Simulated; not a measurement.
# CaTaO: what a guessed cell relaxes into, part 2 of 3

The task: take a trial cell of CaTaO to zero force and stress.

DFT PBE, scalar-relativistic, plane waves, PAW. Earlier steps stand in the parts before.

**4. A loose first relaxation**

Input file input.yaml:

```yaml
crystal:
  lattice:
    - [3.55946967, 0.0, 0.0]
    - [0.0, 3.55946967, 0.0]
    - [0.0, 0.0, 3.62547023]
  atoms:
    - { symbol: Ca, position: [0.5, 0.5, 0.0] }
    - { symbol: Ta, position: [0.5, 0.5, 0.5] }
    - { symbol: O, position: [0.0, 0.0, 0.0] }
basis:
  ecutwfc: 420
kpoints:
  mp_grid: { grid: [6, 6, 6] }
hamiltonian:
  xc: pbe
scf:
  occupations: { method: gaussian, width: 0.1 }
  lower_state_search: "off"
output:
  forces: true
  stress: true
  eigenvalues: true
relax:
  adjacent_minimum: "off"
  f_tol: 0.04
  max_steps: 70
  cell: { stress_tol: 0.4 }
```

Command:

```console
$ dft run input.yaml --threads 1 --pin off --max-ram 2560MiB --backend cpu --events-out ev --progress --plain --runs-dir out
```

The log of the run:

```text
Warning: RAYON_NUM_THREADS=1 ignored (pool sized by the plan → 1); use --threads N
Engine: dft, x86_64-unknown-linux-gnu
Pseudopotentials: kind: paw
Pseudopotential: Ca, paw, valence charge 10, recommended cutoff 420 eV (normal), Ca.paw
Pseudopotential: Ta, paw, valence charge 13, recommended cutoff 420 eV (normal), Ta.paw
Pseudopotential: O, paw, valence charge 6, recommended cutoff 420 eV (normal), O.paw
Functional definition: PBE
  parameter kappa = 0.804
  parameter beta = 0.06672455060314922
  exchange = pbe_x(kappa = kappa, mu = beta*pi^2/3)
  correlation = pbe_c(beta = beta)
Crystal: 3 atoms, lattice volume = 45.934 Å³
Basis set: ecut = 420 eV, 897 PW (Γ), exchange–correlation on 48×48×50 points (8 copies of the dense FFT grid, shifted against one another)
Bands: 19, of which v1, the nominal top of the filled ones, is band 15 counted from 1 (14 counted from 0)
Symmetry: 16 space group operations
Space group: P4/mmm (ITA 123), of the structure as read, at distance tolerance 3.6e-5 Å
k-points: 40 of 216
Non-local potential: Ca, projectors of the file, l = 0: 3, l = 1: 2, l = 2: 2
Non-local potential: Ta, projectors of the file, l = 0: 3, l = 1: 2, l = 2: 2, l = 3: 1
Non-local potential: O, projectors of the file, l = 0: 2, l = 1: 2, l = 2: 1
PAW form: soft (Blöchl's): semilocal exchange-correlation on the pseudo side does not see the compensation charge
PAW one-centre angular grid: Ca, 110 points (default); XC on 64 Gauss nodes
PAW one-centre angular grid: Ta, 590 points (default); XC on 64 Gauss nodes
PAW one-centre angular grid: O, 110 points (default); XC on 64 Gauss nodes
Initial density: superposition of atomic densities (neutral atoms: chi_scale 0, normalization atom), corrected by the library's trained network
Initial wavefunctions: pseudopotential atomic-orbital guess
Functional: x = pbe(κ = 0.804, μ = 0.2195149727645171), c = pbe(β = 0.06672455060314922)
SCF iter   1: F=—  HF=-12301.902630 eV  |F-HF|=—  |Δ(HF+E_count)|=         —  Δρ=6.66e-2  dr2=1.98e0  ethr=1.77e-3  ⟨swp⟩=7.7  Hψ=4761  notcnv=0
preconditioner: auto → Kerker (q_TF=auto, 2.527 Å⁻¹)  [metal: Δε(μ)=0.010 eV  Ē_g=12.353 eV  σ=0.100 eV  W_gap=0.06  n_scr=18 (ndim 8)  ℏωp=23.7 eV  f_vac=0.000  D(μ)=2.20/eV (n_scr^D=18)]
SCF iter   2: F=—  HF=-12301.402097 eV  |F-HF|=—  |Δ(HF+E_count)|=   5.01e-1  Δρ=2.39e-2  dr2=1.45e-1  ethr=1.77e-3  ⟨swp⟩=2.7  Hψ=1682  notcnv=0  defer=17
SCF iter   3: F=—  HF=-12301.386928 eV  |F-HF|=—  |Δ(HF+E_count)|=   1.52e-2  Δρ=9.94e-3  dr2=2.77e-2  ethr=4.99e-4  ⟨swp⟩=2.3  Hψ=1196  notcnv=0  defer=17
SCF iter   4: F=—  HF=-12301.389175 eV  |F-HF|=—  |Δ(HF+E_count)|=   2.25e-3  Δρ=2.10e-3  dr2=2.69e-3  ethr=9.54e-5  ⟨swp⟩=1.2  Hψ=840  notcnv=0  defer=17
SCF iter   5: F=—  HF=-12301.389425 eV  |F-HF|=—  |Δ(HF+E_count)|=   2.49e-4  Δρ=8.32e-4  dr2=5.65e-4  ethr=9.26e-6  ⟨swp⟩=1.1  Hψ=746  notcnv=0  defer=17
SCF iter   6: F=—  HF=-12301.389445 eV  |F-HF|=—  |Δ(HF+E_count)|=   2.09e-5  Δρ=2.09e-4  dr2=3.20e-5  ethr=1.95e-6  ⟨swp⟩=2.5  Hψ=1017  notcnv=0  defer=17
SCF iter   7: F=—  HF=-12301.389008 eV  |F-HF|=—  |Δ(HF+E_count)|=   4.38e-4  Δρ=6.62e-5  dr2=1.95e-6  ethr=1.11e-7  ⟨swp⟩=2.1  Hψ=1141  notcnv=0  defer=17
SCF iter   8: F=-12301.389009 eV  HF=-12301.389009 eV  |F-HF|=2.82e-9  |Δ(HF+E_count)|=   9.12e-7  Δρ=1.24e-5  dr2=6.53e-8  ethr=3.45e-10  ⟨swp⟩=5.7  Hψ=3845  notcnv=0
SCF 1 converged in 8 iterations: F = -12301.389009 eV  dr2 = 6.53e-8
relax step   1: F+E_penalty+E_count = -12301.38900867 eV  Δ(F+E_penalty+E_count) = +0.000e0 eV  max|allowed force component| = 2.636e-29 eV/Å  Δτ_max = 0.0000 Å  P = +68.870 GPa  Ω = 45.934 Å³  (8 SCF iters, dr2 threshold 1.00e-7 eV, accepted)
[... from here on, the SCF cycles and remarks between the steps are left out ...]
relax step   2: F+E_penalty+E_count = -12304.27797015 eV  Δ(F+E_penalty+E_count) = -2.889e0 eV  max|allowed force component| = 3.340e-29 eV/Å  Δτ_max = 0.0000 Å  P = +41.158 GPa  Ω = 47.688 Å³  energy of the carried Pulay correction = -3.398e-3 eV  (8 SCF iters, dr2 threshold 3.00e-7 eV, accepted)
relax step   3: F+E_penalty+E_count = -12306.40221853 eV  Δ(F+E_penalty+E_count) = -2.124e0 eV  max|allowed force component| = 3.221e-30 eV/Å  Δτ_max = 0.0000 Å  P = +25.588 GPa  Ω = 48.580 Å³  energy of the carried Pulay correction = -5.008e-3 eV  (7 SCF iters, dr2 threshold 3.00e-7 eV, accepted)
relax step   4: F+E_penalty+E_count = -12307.91298625 eV  Δ(F+E_penalty+E_count) = -1.511e0 eV  max|allowed force component| = 2.038e-30 eV/Å  Δτ_max = 0.0000 Å  P = +15.568 GPa  Ω = 49.044 Å³  energy of the carried Pulay correction = -5.768e-3 eV  (7 SCF iters, dr2 threshold 3.00e-7 eV, accepted)
relax step   5: F+E_penalty+E_count = -12309.07206900 eV  Δ(F+E_penalty+E_count) = -1.159e0 eV  max|allowed force component| = 7.363e-30 eV/Å  Δτ_max = 0.0000 Å  P = +13.544 GPa  Ω = 49.002 Å³  energy of the carried Pulay correction = -5.555e-3 eV  (7 SCF iters, dr2 threshold 3.00e-7 eV, accepted)
relax step   6: F+E_penalty+E_count = -12310.13470460 eV  Δ(F+E_penalty+E_count) = -1.063e0 eV  max|allowed force component| = 3.188e-30 eV/Å  Δτ_max = 0.0000 Å  P = +12.221 GPa  Ω = 49.321 Å³  energy of the carried Pulay correction = -6.030e-3 eV  (7 SCF iters, dr2 threshold 3.00e-7 eV, accepted)
relax step   7: F+E_penalty+E_count = -12311.05893998 eV  Δ(F+E_penalty+E_count) = -9.242e-1 eV  max|allowed force component| = 3.155e-30 eV/Å  Δτ_max = 0.0000 Å  P = +8.693 GPa  Ω = 49.331 Å³  energy of the carried Pulay correction = -5.913e-3 eV  (7 SCF iters, dr2 threshold 3.00e-7 eV, accepted)
relax step   8: F+E_penalty+E_count = -12311.76660324 eV  Δ(F+E_penalty+E_count) = -7.077e-1 eV  max|allowed force component| = 2.472e-29 eV/Å  Δτ_max = 0.0000 Å  P = +7.465 GPa  Ω = 48.753 Å³  energy of the carried Pulay correction = -4.672e-3 eV  (7 SCF iters, dr2 threshold 3.00e-7 eV, accepted)
relax step   9: F+E_penalty+E_count = -12312.23296079 eV  Δ(F+E_penalty+E_count) = -4.664e-1 eV  max|allowed force component| = 9.565e-30 eV/Å  Δτ_max = 0.0000 Å  P = +6.634 GPa  Ω = 48.369 Å³  energy of the carried Pulay correction = -3.786e-3 eV  (6 SCF iters, dr2 threshold 3.00e-7 eV, accepted)
relax step  10: F+E_penalty+E_count = -12312.42377421 eV  Δ(F+E_penalty+E_count) = -1.908e-1 eV  max|allowed force component| = 2.051e-29 eV/Å  Δτ_max = 0.0000 Å  P = +1.742 GPa  Ω = 49.566 Å³  energy of the carried Pulay correction = -5.938e-3 eV  (6 SCF iters, dr2 threshold 3.00e-7 eV, accepted)
relax step  11: F+E_penalty+E_count = -12312.44588157 eV  Δ(F+E_penalty+E_count) = -2.211e-2 eV  max|allowed force component| = 2.108e-30 eV/Å  Δτ_max = 0.0000 Å  P = -1.910 GPa  Ω = 50.289 Å³  energy of the carried Pulay correction = -7.183e-3 eV  (6 SCF iters, dr2 threshold 3.00e-7 eV, accepted)
relax step  12: F+E_penalty+E_count = -12312.45287768 eV  Δ(F+E_penalty+E_count) = -6.996e-3 eV  max|allowed force component| = 2.169e-30 eV/Å  Δτ_max = 0.0000 Å  P = +0.611 GPa  Ω = 49.621 Å³  energy of the carried Pulay correction = -5.969e-3 eV  (6 SCF iters, dr2 threshold 3.00e-7 eV, accepted)
relax step  13: F+E_penalty+E_count = -12312.45293961 eV  Δ(F+E_penalty+E_count) = -6.193e-5 eV  max|allowed force component| = 7.363e-30 eV/Å  Δτ_max = 0.0000 Å  P = +0.003 GPa  Ω = 49.815 Å³  energy of the carried Pulay correction = -6.332e-3 eV  (6 SCF iters, dr2 threshold 3.00e-7 eV, accepted)
relax step  14: F+E_penalty+E_count = -12313.38127669 eV  Δ(F+E_penalty+E_count) = -9.283e-1 eV  max|allowed force component| = 6.245e-30 eV/Å  Δτ_max = 0.0000 Å  P = +13.130 GPa  Ω = 49.815 Å³  stress off target by 3.50e1 GPa  SCF on the basis re-selected at this cell (its energy is not comparable with the rows above)  (8 SCF iters)
relax step  15: F+E_penalty+E_count = -12313.70322381 eV  Δ(F+E_penalty+E_count) = -3.219e-1 eV  max|allowed force component| = 2.104e-30 eV/Å  Δτ_max = 0.0000 Å  P = +9.945 GPa  Ω = 51.585 Å³  energy of the carried Pulay correction = -2.907e-3 eV  (6 SCF iters, dr2 threshold 3.00e-7 eV, accepted)
relax step  16: F+E_penalty+E_count = -12313.93770279 eV  Δ(F+E_penalty+E_count) = -2.345e-1 eV  max|allowed force component| = 2.104e-30 eV/Å  Δτ_max = 0.0000 Å  P = +6.813 GPa  Ω = 53.549 Å³  energy of the carried Pulay correction = -7.293e-3 eV  (6 SCF iters, dr2 threshold 3.00e-7 eV, accepted)
relax step  17: F+E_penalty+E_count = -12314.11137139 eV  Δ(F+E_penalty+E_count) = -1.737e-1 eV  max|allowed force component| = 6.311e-30 eV/Å  Δτ_max = 0.0000 Å  P = +4.770 GPa  Ω = 55.274 Å³  energy of the carried Pulay correction = -1.226e-2 eV  (7 SCF iters, dr2 threshold 3.00e-7 eV, accepted)
relax step  18: F+E_penalty+E_count = -12314.24726488 eV  Δ(F+E_penalty+E_count) = -1.359e-1 eV  max|allowed force component| = 6.311e-30 eV/Å  Δτ_max = 0.0000 Å  P = +3.379 GPa  Ω = 56.783 Å³  energy of the carried Pulay correction = -1.719e-2 eV  (7 SCF iters, dr2 threshold 3.00e-7 eV, accepted)
relax step  19: F+E_penalty+E_count = -12314.34833457 eV  Δ(F+E_penalty+E_count) = -1.011e-1 eV  max|allowed force component| = 2.684e-28 eV/Å  Δτ_max = 0.0000 Å  P = +2.475 GPa  Ω = 58.102 Å³  energy of the carried Pulay correction = -2.127e-2 eV  (7 SCF iters, dr2 threshold 3.00e-7 eV, accepted)
relax step  20: F+E_penalty+E_count = -12314.41614662 eV  Δ(F+E_penalty+E_count) = -6.781e-2 eV  max|allowed force component| = 2.104e-30 eV/Å  Δτ_max = 0.0000 Å  P = +1.405 GPa  Ω = 59.520 Å³  energy of the carried Pulay correction = -2.550e-2 eV  (7 SCF iters, dr2 threshold 3.00e-7 eV, accepted)
relax step  21: F+E_penalty+E_count = -12314.45425040 eV  Δ(F+E_penalty+E_count) = -3.810e-2 eV  max|allowed force component| = 4.369e-29 eV/Å  Δτ_max = 0.0000 Å  P = +1.105 GPa  Ω = 60.545 Å³  energy of the carried Pulay correction = -2.833e-2 eV  (7 SCF iters, dr2 threshold 3.00e-7 eV, accepted)
relax step  22: F+E_penalty+E_count = -12314.46117815 eV  Δ(F+E_penalty+E_count) = -6.928e-3 eV  max|allowed force component| = 2.577e-29 eV/Å  Δτ_max = 0.0000 Å  P = -0.101 GPa  Ω = 61.874 Å³  energy of the carried Pulay correction = -3.204e-2 eV  (7 SCF iters, dr2 threshold 3.00e-7 eV, accepted)
relax step  23: F+E_penalty+E_count = -12314.64340907 eV  Δ(F+E_penalty+E_count) = -1.822e-1 eV  max|allowed force component| = 2.919e-29 eV/Å  Δτ_max = 0.0000 Å  P = +2.436 GPa  Ω = 61.874 Å³  stress off target by 6.15e0 GPa  SCF on the basis re-selected at this cell (its energy is not comparable with the rows above)  (8 SCF iters)
relax step  24: F+E_penalty+E_count = -12314.69807093 eV  Δ(F+E_penalty+E_count) = -5.466e-2 eV  max|allowed force component| = 8.415e-30 eV/Å  Δτ_max = 0.0000 Å  P = +1.932 GPa  Ω = 63.439 Å³  energy of the carried Pulay correction = -1.931e-3 eV  (7 SCF iters, dr2 threshold 3.00e-7 eV, accepted)
relax step  25: F+E_penalty+E_count = -12314.73713327 eV  Δ(F+E_penalty+E_count) = -3.906e-2 eV  max|allowed force component| = 1.376e-28 eV/Å  Δτ_max = 0.0000 Å  P = +0.974 GPa  Ω = 65.294 Å³  energy of the carried Pulay correction = -4.861e-3 eV  (6 SCF iters, dr2 threshold 3.00e-7 eV, accepted)
relax step  26: F+E_penalty+E_count = -12314.76401028 eV  Δ(F+E_penalty+E_count) = -2.688e-2 eV  max|allowed force component| = 1.341e-29 eV/Å  Δτ_max = 0.0000 Å  P = +0.645 GPa  Ω = 66.869 Å³  energy of the carried Pulay correction = -7.872e-3 eV  (6 SCF iters, dr2 threshold 3.00e-7 eV, accepted)
relax step  27: F+E_penalty+E_count = -12314.77817752 eV  Δ(F+E_penalty+E_count) = -1.417e-2 eV  max|allowed force component| = 2.104e-29 eV/Å  Δτ_max = 0.0000 Å  P = +0.327 GPa  Ω = 68.462 Å³  energy of the carried Pulay correction = -1.154e-2 eV  (6 SCF iters, dr2 threshold 3.00e-7 eV, accepted)
relax step  28: F+E_penalty+E_count = -12314.78059244 eV  Δ(F+E_penalty+E_count) = -2.415e-3 eV  max|allowed force component| = 2.419e-29 eV/Å  Δτ_max = 0.0000 Å  P = +0.009 GPa  Ω = 70.001 Å³  energy of the carried Pulay correction = -1.556e-2 eV  (6 SCF iters, dr2 threshold 3.00e-7 eV, accepted)
relax step  29: F+E_penalty+E_count = -12314.81446335 eV  Δ(F+E_penalty+E_count) = -3.387e-2 eV  max|allowed force component| = 2.524e-29 eV/Å  Δτ_max = 0.0000 Å  P = +0.361 GPa  Ω = 70.001 Å³  stress off target by 1.13e0 GPa  SCF on the basis re-selected at this cell (its energy is not comparable with the rows above)  (7 SCF iters)
relax step  30: F+E_penalty+E_count = -12314.82098502 eV  Δ(F+E_penalty+E_count) = -6.522e-3 eV  max|allowed force component| = 3.221e-30 eV/Å  Δτ_max = 0.0000 Å  P = +0.234 GPa  Ω = 71.526 Å³  energy of the carried Pulay correction = -1.733e-3 eV  (6 SCF iters, dr2 threshold 3.00e-7 eV, accepted)
relax step  31: F+E_penalty+E_count = -12314.82173140 eV  Δ(F+E_penalty+E_count) = -7.464e-4 eV  max|allowed force component| = 3.188e-30 eV/Å  Δτ_max = 0.0000 Å  P = +0.042 GPa  Ω = 72.974 Å³  energy of the carried Pulay correction = -3.688e-3 eV  (6 SCF iters, dr2 threshold 3.00e-7 eV, accepted)
relax step  32: F+E_penalty+E_count = -12314.82659073 eV  Δ(F+E_penalty+E_count) = -4.859e-3 eV  max|allowed force component| = 1.972e-31 eV/Å  Δτ_max = 0.0000 Å  P = +0.076 GPa  Ω = 72.974 Å³  stress off target by 2.10e-1 GPa  SCF on the basis re-selected at this cell (its energy is not comparable with the rows above)  (6 SCF iters)
basis re-selected at this cell: Δ(F+E_penalty+E_count) = -4.859e-3 eV, ΔP = +0.034 GPa vs the last step (what re-selecting the basis moved, of the pressure what is left beyond the Pulay correction that the steps carried, after the strain that the cell walked since its last selection, with what the two solves' SCF thresholds leave and, on support functions, any second-order correction that the steps lacked; it is no measure of the basis error at this ecutwfc). This SCF's stress stands 2.10e-1 GPa from its target on what of the cell is left free (relax.cell.stress_tol is 4.00e-1 GPa) and its largest allowed force component is 1.97e-31 eV/Å (relax.f_tol is 4.00e-2 eV/Å): within both
SCF converged after 6 iterations
Free energy (F): -12314.826591 eV
Harris-Foulkes:  -12314.826591 eV  (|F-HF|=5.82e-11)
Internal energy: -12314.814105 eV  (E = F + TS)
E sigma→0 (E₀):  -12314.820348 eV
Entropy (-TS):   -0.012486 eV (-4.162 meV/atom)
Fermi energy:    6.424342 eV
--- Per-component energies (eV) ---
  E_band       = -392.069706
  E_kinetic    = 818.038730
  E_local      = -2439.971508  (includes V_loc(G=0)·N_el)
  E_nonlocal   = 126.403134
  E_hartree    = 890.519367
  E_xc         = -426.882453
  E_vxc        = -465.901468  (∫ρ·V_xc dr)
  E_paw        = -9412.235102  (= ΣΔE_a)
  E_vpaw       = -211.680055  (= ΣTr[D̂ρ^β])
  E_aug_tail   = 0.002593  (compensation charges beyond the density's cutoff)
  E_ewald      = -1870.688865
  E_smearing   = -0.012486  (= −TS)
  E_closure    = 0.000000  (closes the sum)
  Σ components = -12314.826591   (vs F -12314.826591, Δ=0.00e0)
--- Forces (eV/Å), atoms counted from 1 ---
  atom   1  Ca     0.00000000     0.00000000     0.00000000
  atom   2  Ta     0.00000000     0.00000000     0.00000000
  atom   3  O     -0.00000000    -0.00000000     0.00000000
  max |Σ_I F_I| component: 2.96e-31 eV/Å
--- Stress (GPa, compression-positive) ---
        0.008488       0.000000       0.000000
        0.000000       0.008488       0.000000
        0.000000       0.000000       0.210021
  P = ⅓ Tr σ = 0.0757 GPa (0.757 kbar)
--- Band table (eV; the first three rows and the last of 40) ---
  k-point 0: bands = ["-62.0520", "-31.0868", "-28.6946", "-28.1393", "-28.1393", "-12.3958", "-11.7680", "-11.7680", "-9.4503", "1.4688", "4.6349", "4.7690", "5.6382", "6.4021", "6.4021", "7.6915", "8.9390", "8.9390", "10.4713"]
  k-point 1: bands = ["-62.0520", "-31.0868", "-28.6946", "-28.1393", "-28.1393", "-12.3959", "-11.7680", "-11.7680", "-9.4503", "1.4661", "4.6586", "4.7691", "5.7150", "6.4022", "6.4022", "7.4454", "8.9400", "8.9400", "10.4713"]
  k-point 2: bands = ["-62.0520", "-31.0868", "-28.6946", "-28.1393", "-28.1393", "-12.3960", "-11.7680", "-11.7680", "-9.4502", "1.4607", "4.7032", "4.7691", "5.9591", "6.4022", "6.4022", "6.9167", "8.9420", "8.9420", "10.4713"]
  k-point 39: bands = ["-62.0071", "-30.8297", "-28.6091", "-28.5260", "-28.5260", "-12.5809", "-12.5809", "-12.1686", "-9.4419", "4.2650", "5.7022", "5.8734", "5.8734", "6.3242", "6.3242", "7.7484", "10.7536", "10.7536", "12.0307"]
--- Relaxed structure (28 steps of the walk, 28 accepted, 4 SCFs on fresh bases) ---
  F+E_penalty+E_count = -12314.82659073 eV   max|allowed force component| = 1.972e-31 eV/Å   (the final SCF, on the basis selected at the relaxed cell)
  cell:  # Å, volume = 72.9737 Å³
    - [3.030524104480446, -5.981785354425141e-34, 0.0]
    - [3.5890712126550848e-34, 3.030524104480446, 0.0]
    - [0.0, 0.0, 7.945673306321515]
  atoms:
    - { symbol: Ca, position: [0.5, 0.5, 0.0] }
    - { symbol: Ta, position: [0.5, 0.5, 0.49999999999999994] }
    - { symbol: O, position: [-1.2416082555471043e-34, -1.2252061250322963e-35, 0.0] }
```

Wall time 82 s (1 thread of Intel Xeon Platinum 8259CL at 2.50GHz (Skylake/Cascade Lake), shared host); peak memory 0.44 GiB.

The steps of the relaxation:

| step | energy from step 1 (eV/cell) | largest force component (eV/Å) | pressure (GPa) | volume (Å³) |
| --- | --- | --- | --- | --- |
| 1 | 0.0000 | 0.0000 | 68.87 | 45.93 |
| 2 | -2.8890 | 0.0000 | 41.16 | 47.69 |
| 3 | -5.0132 | 0.0000 | 25.59 | 48.58 |
| 4 | -6.5240 | 0.0000 | 15.57 | 49.04 |
| 5 | -7.6831 | 0.0000 | 13.54 | 49.00 |
| 6 | -8.7457 | 0.0000 | 12.22 | 49.32 |
| 7 | -9.6699 | 0.0000 | 8.69 | 49.33 |
| 8 | -10.3776 | 0.0000 | 7.46 | 48.75 |
| 9 | -10.8440 | 0.0000 | 6.63 | 48.37 |
| 10 | -11.0348 | 0.0000 | 1.74 | 49.57 |
| 11 | -11.0569 | 0.0000 | -1.91 | 50.29 |
| 12 | -11.0639 | 0.0000 | 0.61 | 49.62 |
| 13 | -11.0639 | 0.0000 | 0.00 | 49.81 |
| 14 | -11.9923 | 0.0000 | 13.13 | 49.81 |
| 15 | -12.3142 | 0.0000 | 9.95 | 51.59 |
| 16 | -12.5487 | 0.0000 | 6.81 | 53.55 |
| 17 | -12.7224 | 0.0000 | 4.77 | 55.27 |
| 18 | -12.8583 | 0.0000 | 3.38 | 56.78 |
| 19 | -12.9593 | 0.0000 | 2.48 | 58.10 |
| 20 | -13.0271 | 0.0000 | 1.41 | 59.52 |
| 21 | -13.0652 | 0.0000 | 1.10 | 60.55 |
| 22 | -13.0722 | 0.0000 | -0.10 | 61.87 |
| 23 | -13.2544 | 0.0000 | 2.44 | 61.87 |
| 24 | -13.3091 | 0.0000 | 1.93 | 63.44 |
| 25 | -13.3481 | 0.0000 | 0.97 | 65.29 |
| 26 | -13.3750 | 0.0000 | 0.65 | 66.87 |
| 27 | -13.3892 | 0.0000 | 0.33 | 68.46 |
| 28 | -13.3916 | 0.0000 | 0.01 | 70.00 |
| 29 | -13.4255 | 0.0000 | 0.36 | 70.00 |
| 30 | -13.4320 | 0.0000 | 0.23 | 71.53 |
| 31 | -13.4327 | 0.0000 | 0.04 | 72.97 |
| 32 | -13.4376 | 0.0000 | 0.08 | 72.97 |

Step 1 is the start. Steps 14, 23, 29, 32 each repeat the geometry before them on a plane-wave basis chosen anew, so the energy can jump there without any move.

|  | before | after | change |
| --- | --- | --- | --- |
| a (Å) | 3.559 | 3.031 | -14.9 % |
| b (Å) | 3.559 | 3.031 | -14.9 % |
| c (Å) | 3.625 | 7.946 | +119.2 % |
| volume (Å³/atom) | 15.31 | 24.32 | +58.9 % |
| shortest distance (Å) | 1.813 | 2.143 | +18.2 % |
| space group (0.01 Å) | P4/mmm | P4/mmm | same |

Forces and stress were held to the start's 16 operations: a distortion of lower symmetry was not tested.

(Part 2 of 3 ends here.)
